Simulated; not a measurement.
# CH4OSn: single points with varied inputs

Aim: run CH4OSn under a spread of inputs, and see what each costs and gives.

Program: an electronic-structure code, Gaussian basis. Level of theory: the settings change from run to run. These are calculated values, not measurements.

## (1) The relaxed structure

The geometry comes from an earlier relaxation with PBE0-D4 in a triple-zeta def2 set; it is a stationary point, not always the lowest conformer. Sn takes a core potential in def2 sets; no spin-orbit term is included.

SMILES `O=[CH][SnH3]`, 7 atoms, charge 0, spin multiplicity 1.

Atoms are counted from 1 here; the program's logs count them from 0.

Bond lengths: O1–C2 1.197 Å, C2–Sn3 2.211 Å, C2–H4 1.117 Å, Sn3–H5 1.708 Å, Sn3–H6 1.701 Å, Sn3–H7 1.708 Å. Angles: O1–C2–Sn3 122.2°, O1–C2–H4 119.9°, Sn3–C2–H4 118.0°, C2–Sn3–H5 109.0°, C2–Sn3–H6 108.3°, C2–Sn3–H7 109.0°, H5–Sn3–H6 110.9°, H5–Sn3–H7 108.7°, H6–Sn3–H7 110.9°.

## (2) SPW92/def2-mTZVP

Options: multiplicity 3.

in.yaml

```yaml
crystal:
  periodic: [false, false, false]
  atoms:
    - {symbol: O, position_ang: [-0.836422, -1.658074, 1.209409]}
    - {symbol: C, position_ang: [-0.386781, -1.270270, 0.170218]}
    - {symbol: Sn, position_ang: [0.268689, 0.820801, -0.120968]}
    - {symbol: H, position_ang: [-0.288301, -1.974627, -0.690494]}
    - {symbol: H, position_ang: [-0.625395, 1.511556, -1.402049]}
    - {symbol: H, position_ang: [0.005313, 1.670223, 1.329371]}
    - {symbol: H, position_ang: [1.924199, 0.832392, -0.541287]}
basis:
  gaussian: {orbitals: def2-mTZVP}
magnetization: {spin_polarized: true, initial_magnetization: 2}
hamiltonian: {xc: {name: SPW92}}
output: {forces: true}
```

The run is started by

```console
dft run in.yaml --threads 2 --pin off --events-out ev --progress --plain --max-ram 4352MiB
```

Output:

```text
Functional definition: SPW92
  name "SPW92"
  cite "Dirac, Proc. Camb. Phil. Soc. 26, 376 (1930) doi:10.1017/S0305004100016108"
  cite "Slater, Phys. Rev. 81, 385 (1951) doi:10.1103/PhysRev.81.385"
  cite "Perdew & Wang, Phys. Rev. B 45, 13244 (1992) doi:10.1103/PhysRevB.45.13244"
  exchange = slater_x
  correlation = pw_c
889 factors; their error is unknown
mean field evaluation 1: about -8936.9696 eV, gradient 3.7e1 eV
mean field evaluation 2: about -8893.6861 eV, gradient 9.3e1 eV
mean field evaluation 4: about -8942.3399 eV, gradient 1.3e1 eV
mean field evaluation 8: about -8943.0329 eV, gradient 6.2e-2 eV
mean field evaluation 16: about -8943.0178 eV, gradient 4.5e-5 eV
mean field -8943.01783070 eV, -328.6498434831 hartree, gradient 5.8e-6 eV, S^2 2.002266; 1 other end points of the search recorded, 0 dependent functions left out
the calculation of the forces begins
reference -8943.01787571 eV, -328.6498451371 hartree; 21, 19 occupied and 70, 72 virtual orbitals, 889 factors
Total energy: -8943.01787571 eV, -328.6498451371 hartree
Atom 0 at    -0.836422    -1.658074     1.209409 Å, force    -1.577339    -1.090354     3.864558 eV/Å
Atom 1 at    -0.386781    -1.270270     0.170218 Å, force     1.540130     1.230242    -3.643973 eV/Å
Atom 2 at     0.268689     0.820801    -0.120968 Å, force    -0.148459    -0.459136     0.071576 eV/Å
Atom 3 at    -0.288301    -1.974627    -0.690494 Å, force     0.171609     0.425605    -0.174570 eV/Å
Atom 4 at    -0.625395     1.511556    -1.402049 Å, force    -0.112453     0.031102    -0.174534 eV/Å
Atom 5 at     0.005313     1.670223     1.329371 Å, force    -0.066726    -0.089387     0.128700 eV/Å
Atom 6 at     1.924199     0.832392    -0.541287 Å, force     0.193238    -0.048072    -0.071758 eV/Å
Dipole moment:     0.171122     0.244683    -0.317779 e Å
```

It took 1.3 s on 2 threads of Arm Neoverse V1, shared host.

Largest force 4.314 eV/Å, dipole 2.09 D, ⟨S²⟩ 2.002.

## (3) BLYP/def2-TZVPP

This run has high accuracy.

Changes to in.yaml since step 2:

```diff
@@ -11,5 +11,5 @@
 basis:
-  gaussian: {orbitals: def2-mTZVP}
-magnetization: {spin_polarized: true, initial_magnetization: 2}
-hamiltonian: {xc: {name: SPW92}}
+  gaussian: {orbitals: def2-TZVPP}
+hamiltonian: {xc: {name: BLYP}}
+accuracy: high
 output: {forces: true}
```

The command is unchanged.

Output (excerpt; [...] marks lines left out):

```text
Functional definition: BLYP
  name "BLYP"
  cite "Becke, Phys. Rev. A 38, 3098 (1988) doi:10.1103/PhysRevA.38.3098"
  cite "Lee, Yang & Parr, Phys. Rev. B 37, 785 (1988) doi:10.1103/PhysRevB.37.785"
[...]
3040 factors; integrals over basis functions are off by at most 3.4e-9 eV
[...]
mean field -8978.20306085 eV, -329.9428768416 hartree, gradient 5.2e-8 eV, S^2 0.000000; 0 other end points of the search recorded, 0 dependent functions left out
[...]
reference -8978.20311872 eV, -329.9428789685 hartree; 20, 20 occupied and 148, 148 virtual orbitals, 3040 factors
Total energy: -8978.20311872 eV, -329.9428789685 hartree
Atom 0 at    -0.836422    -1.658074     1.209409 Å, force    -0.476535    -0.437793     1.079644 eV/Å
Atom 1 at    -0.386781    -1.270270     0.170218 Å, force     0.265444     0.035412    -0.768282 eV/Å
Atom 2 at     0.268689     0.820801    -0.120968 Å, force     0.079945     0.223557    -0.063232 eV/Å
Atom 3 at    -0.288301    -1.974627    -0.690494 Å, force     0.033352    -0.119628    -0.195876 eV/Å
Atom 4 at    -0.625395     1.511556    -1.402049 Å, force    -0.120460     0.128826    -0.193979 eV/Å
Atom 5 at     0.005313     1.670223     1.329371 Å, force    -0.033370     0.139939     0.210089 eV/Å
Atom 6 at     1.924199     0.832392    -0.541287 Å, force     0.251624     0.029686    -0.068363 eV/Å
Dipole moment:     0.134241     0.099256    -0.323216 e Å
```

It took 12 s on 2 threads of Arm Neoverse V1, shared host; peak memory 0.62 GiB.

Largest force 1.259 eV/Å, dipole 1.75 D.

## (4) B2GP-PLYP/def2-mTZVP

Changes to in.yaml since step 3:

```diff
@@ -11,5 +11,3 @@
 basis:
-  gaussian: {orbitals: def2-TZVPP}
-hamiltonian: {xc: {name: BLYP}}
-accuracy: high
-output: {forces: true}
+  gaussian: {orbitals: def2-mTZVP}
+hamiltonian: {xc: {name: B2GP-PLYP}}
```

The command is unchanged.

Output (excerpt; [...] marks lines left out):

```text
Functional definition: B2GP-PLYP
  name "B2GP-PLYP"
  cite "Karton, Tarnopolsky, Lamère, Schatz & Martin, J. Phys. Chem. A 112, 12868 (2008) doi:10.1021/jp801805p"
  cite "Becke, Phys. Rev. A 38, 3098 (1988) doi:10.1103/PhysRevA.38.3098"
  cite "Lee, Yang & Parr, Phys. Rev. B 37, 785 (1988) doi:10.1103/PhysRevB.37.785"
[...]
965 factors; integrals over basis functions are off by at most 8.2e-4 eV
[...]
mean field -8961.60951725 eV, -329.3330753619 hartree, gradient 8.9e-6 eV, S^2 0.000000; 0 other end points of the search recorded, 0 dependent functions left out
6 core orbitals not correlated: weight in the atoms' cores, before any rotation towards them, 1.000 or more for the frozen orbitals, at most 0.000 for the correlated occupied ones
reference -8961.60964564 eV, -329.3330800801 hartree; 14, 14 occupied and 71, 71 virtual orbitals, 965 factors
second order -14.81983803 eV of doubles, -0.00000000 eV of singles
Total energy: -8966.94478733 eV, -329.5291429210 hartree
```

Run time: 2.3 s. Hardware: 2 threads of Arm Neoverse V1, shared host.

## (5) LC-wPBE/def2-SVP

Options: unrestricted orbitals, a grid of angular degree 47, relativity set to scalar, high accuracy.

Changes to in.yaml since step 4:

```diff
@@ -11,3 +11,6 @@
 basis:
-  gaussian: {orbitals: def2-mTZVP}
-hamiltonian: {xc: {name: B2GP-PLYP}}
+  gaussian: {orbitals: def2-SVP, final_grid: {core_spheres: 20, valence_spheres: 16, degree: 47}}
+magnetization: {spin_polarized: true, initial_magnetization: 0}
+hamiltonian: {xc: {name: LC-wPBE}, pseudopotentials: {relativity: scalar}}
+accuracy: high
+output: {forces: true}
```

Launched as before.

Output (excerpt; [...] marks lines left out):

```text
Functional definition: LC-wPBE
  name "LC-wPBE"
  cite "Vydrov & Scuseria, J. Chem. Phys. 125, 234109 (2006) doi:10.1063/1.2409292"
  cite "Heyd & Scuseria, J. Chem. Phys. 120, 7274 (2004) doi:10.1063/1.1668634"
  cite "Ernzerhof & Perdew, J. Chem. Phys. 109, 3313 (1998) doi:10.1063/1.476928"
  cite "Perdew, Burke & Ernzerhof, Phys. Rev. Lett. 77, 3865 (1996) doi:10.1103/PhysRevLett.77.3865"
  parent pbe
[...]
1776 factors; integrals over basis functions are off by at most 6.6e-9 eV
469 factors; integrals over basis functions are off by at most 2.4e-9 eV
[...]
mean field -8977.17338029 eV, -329.9050367790 hartree, gradient 2.1e-8 eV, S^2 0.000000; 0 other end points of the search recorded, 0 dependent functions left out
[...]
reference -8977.17338029 eV, -329.9050367790 hartree; 20, 20 occupied and 54, 54 virtual orbitals, 1776 factors
Total energy: -8977.17338029 eV, -329.9050367790 hartree
Relativity: scalar
Atom 0 at    -0.836422    -1.658074     1.209409 Å, force    -0.070576    -0.035835     0.183414 eV/Å
Atom 1 at    -0.386781    -1.270270     0.170218 Å, force     0.122642     0.395715    -0.050786 eV/Å
Atom 2 at     0.268689     0.820801    -0.120968 Å, force    -0.040449    -0.129560     0.015195 eV/Å
Atom 3 at    -0.288301    -1.974627    -0.690494 Å, force     0.025776    -0.120902    -0.174122 eV/Å
Atom 4 at    -0.625395     1.511556    -1.402049 Å, force     0.052739    -0.048005     0.086862 eV/Å
Atom 5 at     0.005313     1.670223     1.329371 Å, force     0.016875    -0.055840    -0.093477 eV/Å
Atom 6 at     1.924199     0.832392    -0.541287 Å, force    -0.107007    -0.005573     0.032914 eV/Å
Dipole moment:     0.155729     0.151282    -0.346149 e Å
```

Wall time 6 s (2 threads of Arm Neoverse V1, shared host); peak memory 0.26 GiB.

Largest force 0.417 eV/Å, dipole 1.96 D, ⟨S²⟩ 0.000.

## (6) CCSD(T)/def2-SVP

Changes to in.yaml since step 5:

```diff
@@ -11,6 +11,4 @@
 basis:
-  gaussian: {orbitals: def2-SVP, final_grid: {core_spheres: 20, valence_spheres: 16, degree: 47}}
-magnetization: {spin_polarized: true, initial_magnetization: 0}
-hamiltonian: {xc: {name: LC-wPBE}, pseudopotentials: {relativity: scalar}}
-accuracy: high
-output: {forces: true}
+  gaussian: {orbitals: def2-SVP}
+hamiltonian: {xc: {name: HF}}
+correlation: {method: ccsd_t}
```

Same command.

Output (excerpt; [...] marks lines left out):

```text
Functional definition: HF
  name "HF"
  cite "Fock, Z. Phys. 61, 126 (1930) doi:10.1007/BF01340294"
  parent pbe
[...]
821 factors; integrals over basis functions are off by at most 1.2e-3 eV
[...]
mean field -8932.15280112 eV, -328.2505610106 hartree, gradient 2.0e-6 eV, S^2 0.000000; 0 other end points of the search recorded, 0 dependent functions left out
6 core orbitals not correlated: weight in the atoms' cores, before any rotation towards them, 1.000 or more for the frozen orbitals, at most 0.000 for the correlated occupied ones
reference -8932.15280112 eV, -328.2505610106 hartree; 14, 14 occupied and 54, 54 virtual orbitals, 821 factors
second order -11.67933754 eV of doubles, -0.00000000 eV of singles
cycle   1  -12.04488045 eV  change   -3.7e-1 eV  update   1.0e-1
[...]
cycle  10  -12.59824816 eV  change    8.9e-6 eV  update   1.7e-5
perturbative correction -0.40015919 eV, -0.0147055790 hartree
Total energy: -8945.15120847 eV, -328.7282436702 hartree
```

Run time: 2.9 s. Hardware: 2 threads of Arm Neoverse V1, shared host.

T1 0.014.

## (7) PBE0-DH/ANO-RCC-VTZP

Options: atoms shaken by 0.08 Å.

in.yaml

```yaml
crystal:
  periodic: [false, false, false]
  atoms:
    - {symbol: O, position_ang: [-0.762761, -1.647884, 1.269956]}
    - {symbol: C, position_ang: [-0.461003, -1.259097, 0.182300]}
    - {symbol: Sn, position_ang: [0.191764, 0.821012, -0.086138]}
    - {symbol: H, position_ang: [-0.261810, -1.953713, -0.607084]}
    - {symbol: H, position_ang: [-0.663052, 1.474546, -1.311086]}
    - {symbol: H, position_ang: [0.010415, 1.764469, 1.396623]}
    - {symbol: H, position_ang: [1.917501, 1.001214, -0.626121]}
basis:
  gaussian: {orbitals: ANO-RCC-VTZP}
hamiltonian: {xc: {name: PBE0-DH}}
```

Same command.

Output (excerpt; [...] marks lines left out):

```text
Functional definition: PBE0-DH
  name "PBE0-DH"
  cite "Brémond & Adamo, J. Chem. Phys. 135, 024106 (2011) doi:10.1063/1.3604569"
  cite "Perdew, Burke & Ernzerhof, Phys. Rev. Lett. 77, 3865 (1996) doi:10.1103/PhysRevLett.77.3865"
[...]
1223 factors; integrals over basis functions are off by at most 1.1e-3 eV
[...]
mean field -171200.33877448 eV, -6291.4964062046 hartree, gradient 8.8e-6 eV, S^2 0.000000; 0 other end points of the search recorded, 0 dependent functions left out
20 core orbitals not correlated: weight in the atoms' cores, before any rotation towards them, 1.000 or more for the frozen orbitals, at most 0.000 for the correlated occupied ones
reference -171200.33882002 eV, -6291.4964078783 hartree; 14, 14 occupied and 150, 150 virtual orbitals, 1223 factors
second order -30.46605622 eV of doubles, -0.00000000 eV of singles
Total energy: -171204.14707705 eV, -6291.6363587428 hartree
Relativity: scalar
```

Wall time 17 s (2 threads of Arm Neoverse V1, shared host); peak memory 0.48 GiB.

## (8) B2PLYP/x2c-TZVPPall

Set apart from the defaults: charge +1, multiplicity 2, finite nuclei, relativity set to scalar.

in.yaml

```yaml
crystal:
  periodic: [false, false, false]
  atoms:
    - {symbol: O, position_ang: [-0.836422, -1.658074, 1.209409]}
    - {symbol: C, position_ang: [-0.386781, -1.270270, 0.170218]}
    - {symbol: Sn, position_ang: [0.268689, 0.820801, -0.120968]}
    - {symbol: H, position_ang: [-0.288301, -1.974627, -0.690494]}
    - {symbol: H, position_ang: [-0.625395, 1.511556, -1.402049]}
    - {symbol: H, position_ang: [0.005313, 1.670223, 1.329371]}
    - {symbol: H, position_ang: [1.924199, 0.832392, -0.541287]}
basis:
  gaussian: {orbitals: x2c-TZVPPall, nuclear_model: gaussian}
total_charge: 1
magnetization: {spin_polarized: true, initial_magnetization: 1}
hamiltonian: {xc: {name: B2PLYP}, pseudopotentials: {relativity: scalar}}
output: {forces: true}
```

The command is unchanged.

Output (excerpt; [...] marks lines left out):

```text
Functional definition: B2PLYP
  name "B2PLYP"
  cite "Grimme, J. Chem. Phys. 124, 034108 (2006) doi:10.1063/1.2148954"
  cite "Becke, Phys. Rev. A 38, 3098 (1988) doi:10.1103/PhysRevA.38.3098"
  cite "Lee, Yang & Parr, Phys. Rev. B 37, 785 (1988) doi:10.1103/PhysRevB.37.785"
[...]
1270 factors; integrals over basis functions are off by at most 1.1e-3 eV
[...]
mean field -171187.92706434 eV, -6291.0402842698 hartree, gradient 4.4e-6 eV, S^2 0.764805; 1 other end points of the search recorded, 0 dependent functions left out
20 core orbitals not correlated: weight in the atoms' cores, before any rotation towards them, 1.000 or more for the frozen orbitals, at most 0.000 for the correlated occupied ones
reference -171187.92722040 eV, -6291.0402900051 hartree; 14, 13 occupied and 144, 145 virtual orbitals, 1270 factors
second order -23.44331610 eV of doubles, -0.00000000 eV of singles
[...]
Total energy: -171194.25691575 eV, -6291.2729020187 hartree
Relativity: scalar
Atom 0 at    -0.836422    -1.658074     1.209409 Å, force     0.964762     1.092134    -2.021500 eV/Å
Atom 1 at    -0.386781    -1.270270     0.170218 Å, force    -1.400120    -2.496585     2.203256 eV/Å
Atom 2 at     0.268689     0.820801    -0.120968 Å, force     0.845420     2.845845    -0.260240 eV/Å
Atom 3 at    -0.288301    -1.974627    -0.690494 Å, force     0.090098     0.162265    -0.140124 eV/Å
Atom 4 at    -0.625395     1.511556    -1.402049 Å, force    -0.149484    -0.566051     0.127789 eV/Å
Atom 5 at     0.005313     1.670223     1.329371 Å, force    -0.126890    -0.491574    -0.011494 eV/Å
Atom 6 at     1.924199     0.832392    -0.541287 Å, force    -0.223786    -0.546033     0.102314 eV/Å
Dipole moment:    -0.093188    -0.633225    -0.227639 e Å
```

It took 38 s on 2 threads of Arm Neoverse V1, shared host; peak memory 0.94 GiB.

Largest force 3.612 eV/Å, ⟨S²⟩ 0.765.

## (9) rPW86-PBE/def2-mTZVPP

This run has relativity set to scalar.

Changes to in.yaml since step 8:

```diff
@@ -11,6 +11,4 @@
 basis:
-  gaussian: {orbitals: x2c-TZVPPall, nuclear_model: gaussian}
-total_charge: 1
-magnetization: {spin_polarized: true, initial_magnetization: 1}
-hamiltonian: {xc: {name: B2PLYP}, pseudopotentials: {relativity: scalar}}
+  gaussian: {orbitals: def2-mTZVPP}
+hamiltonian: {xc: {name: rPW86-PBE}, pseudopotentials: {relativity: scalar}}
 output: {forces: true}
```

Launched as before.

Output (excerpt; [...] marks lines left out):

```text
Functional definition: rPW86-PBE
  name "rPW86-PBE"
  cite "Murray, Lee & Langreth, J. Chem. Theory Comput. 5, 2754 (2009) doi:10.1021/ct900365q"
  cite "Perdew, Burke & Ernzerhof, Phys. Rev. Lett. 77, 3865 (1996) doi:10.1103/PhysRevLett.77.3865"
  parent pbe
[...]
944 factors; their error is unknown
[...]
mean field -8994.18983167 eV, -330.5303798331 hartree, gradient 1.1e-5 eV, S^2 0.000000; 0 other end points of the search recorded, 0 dependent functions left out
[...]
reference -8994.18996080 eV, -330.5303845785 hartree; 20, 20 occupied and 79, 79 virtual orbitals, 944 factors
Total energy: -8994.18996080 eV, -330.5303845785 hartree
Relativity: scalar
Atom 0 at    -0.836422    -1.658074     1.209409 Å, force    -0.532758    -0.484370     1.211143 eV/Å
Atom 1 at    -0.386781    -1.270270     0.170218 Å, force     0.328577     0.026854    -0.964631 eV/Å
Atom 2 at     0.268689     0.820801    -0.120968 Å, force     0.081737     0.237216    -0.057952 eV/Å
Atom 3 at    -0.288301    -1.974627    -0.690494 Å, force     0.018923    -0.099505    -0.136426 eV/Å
Atom 4 at    -0.625395     1.511556    -1.402049 Å, force    -0.122777     0.137786    -0.196894 eV/Å
Atom 5 at     0.005313     1.670223     1.329371 Å, force    -0.032662     0.145987     0.212790 eV/Å
Atom 6 at     1.924199     0.832392    -0.541287 Å, force     0.258959     0.036032    -0.068029 eV/Å
Dipole moment:     0.140911     0.108967    -0.335493 e Å
```

Run time: 3.2 s. Hardware: 2 threads of Arm Neoverse V1, shared host.

Largest force 1.409 eV/Å, dipole 1.82 D.

## (10) All runs side by side

```
                level  charge  multiplicity  geometry  functions  energy (eV)   time
     SPW92/def2-mTZVP       0             3   relaxed         91    -8943.018  1.3 s
      BLYP/def2-TZVPP       0             1   relaxed        168    -8978.203   12 s
 B2GP-PLYP/def2-mTZVP       0             1   relaxed         91    -8966.945  2.3 s
     LC-wPBE/def2-SVP       0             1   relaxed         74    -8977.173    6 s
     CCSD(T)/def2-SVP       0             1   relaxed         74    -8945.151  2.9 s
 PBE0-DH/ANO-RCC-VTZP       0             1    shaken        184  -171204.147   17 s
  B2PLYP/x2c-TZVPPall       1             2   relaxed        178  -171194.257   38 s
rPW86-PBE/def2-mTZVPP       0             1   relaxed         99    -8994.190  3.2 s
```

## (11) What came out

| quantity | value |
| --- | --- |
| runs | 8 |
| quickest | SPW92/def2-mTZVP, 1.3 s |
| slowest | B2PLYP/x2c-TZVPPall, 38 s |
| spread of total energies, same state and geometry | 49.0 eV |
| dipole, same state and geometry | 1.75 to 1.96 D |

What this shows: B2PLYP/x2c-TZVPPall took 30 times as long as SPW92/def2-mTZVP. The jobs differ in tasks and options as well as level. The totals spread over 49 eV; they can't be compared across methods or bases. At the PBE0-D4/def2-TZVP geometry and in the same state, runs without warnings or point charges leave forces up to 1.41 eV/Å (rPW86-PBE/def2-mTZVPP). At that geometry and state the dipole changes by 12 % between the lowest and highest value.
